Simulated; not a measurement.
# TiMoC2: band structure with PBEsol

TiMoC2:

```
Mo Ti C
1.0
     1.53210    0.88456    5.05670
    -1.53210    0.88456    5.05670
     0.00000   -1.76911    5.05670
Mo Ti C
1 1 2
Direct
  0.50000 0.50000 0.50000
  0.00000 0.00000 0.00000
  0.25147 0.25147 0.25147
  0.74853 0.74853 0.74853
```

The cell comes from a database or a generator and needn't be the stable form of this composition.

```
Program                             : unnamed code
Task                                : band structure
Functional                          : PBEsol
Potentials or basis                 : built-in PAW
Cutoff                              : 420 eV (not typed: the program's choice for these potentials)
k mesh                              : 10 × 10 × 10
Occupations                         : fermi-dirac, width 0.05 eV
Spin                                : no spin polarisation
Path                                : [["G", "L", "B1"], ["B", "Z", "G", "X"], ["Q", "F", "P1", "Z"], ["L", "P"]]
Points for each segment of the path : 14
```

```json
{"Pressure": "-9.7 GPa", "Largest force": "0.158 eV/Å", "Band gap on the k mesh": "none (metal or under the smearing width)"}
```

Forces in eV/Å, atoms in the order of the input:
```
Mo   0.000  0.000  0.000
Ti   0.000  0.000  0.000
C    0.000  0.000 -0.158
C    0.000  0.000  0.158
```

Stress tensor (GPa, compression positive):
```
-9.79  0.00  0.00
 0.00 -9.79  0.00
 0.00  0.00 -9.37
```

Levels at the corners of the path, in eV from the Fermi level:
```csv
point,band 14,band 15,band 16,band 17,band 18,band 19,band 20,band 21
Γ,-1.29,-1.29,-1.22,0.25,0.25,0.33,0.42,0.42
L,-4.04,-3.76,-2.85,-0.62,0.39,1.44,2.44,2.59
B1,-4.34,-3.88,-3.59,0.46,0.73,1.38,1.99,2.76
B,-4.34,-3.88,-3.59,0.46,0.73,1.38,1.99,2.76
Z,-3.93,-2.69,-2.69,-0.62,-0.62,0.94,0.94,1.39
Γ,-1.29,-1.29,-1.22,0.25,0.25,0.33,0.42,0.42
X,-4.26,-4.03,-3.58,0.47,1.07,1.20,1.93,2.69
Q,-4.26,-4.03,-3.58,0.47,1.07,1.20,1.93,2.69
F,-4.30,-3.65,-1.18,-1.09,1.27,1.61,1.62,2.40
P1,-4.41,-3.62,-1.46,-1.24,1.28,1.47,1.93,2.49
Z,-3.93,-2.69,-2.69,-0.62,-0.62,0.94,0.94,1.39
L,-4.04,-3.76,-2.85,-0.62,0.39,1.44,2.44,2.59
P,-4.41,-3.62,-1.46,-1.24,1.28,1.47,1.93,2.49
```

Run time: 5.5 s on 2 threads of Arm Neoverse V2, with other jobs on the host, peak memory 0.4 GiB.

Caveat: the PAW data sets come from PBE, with cores solved anew for the run's functional, which leaves a small shift of forces and pressure.
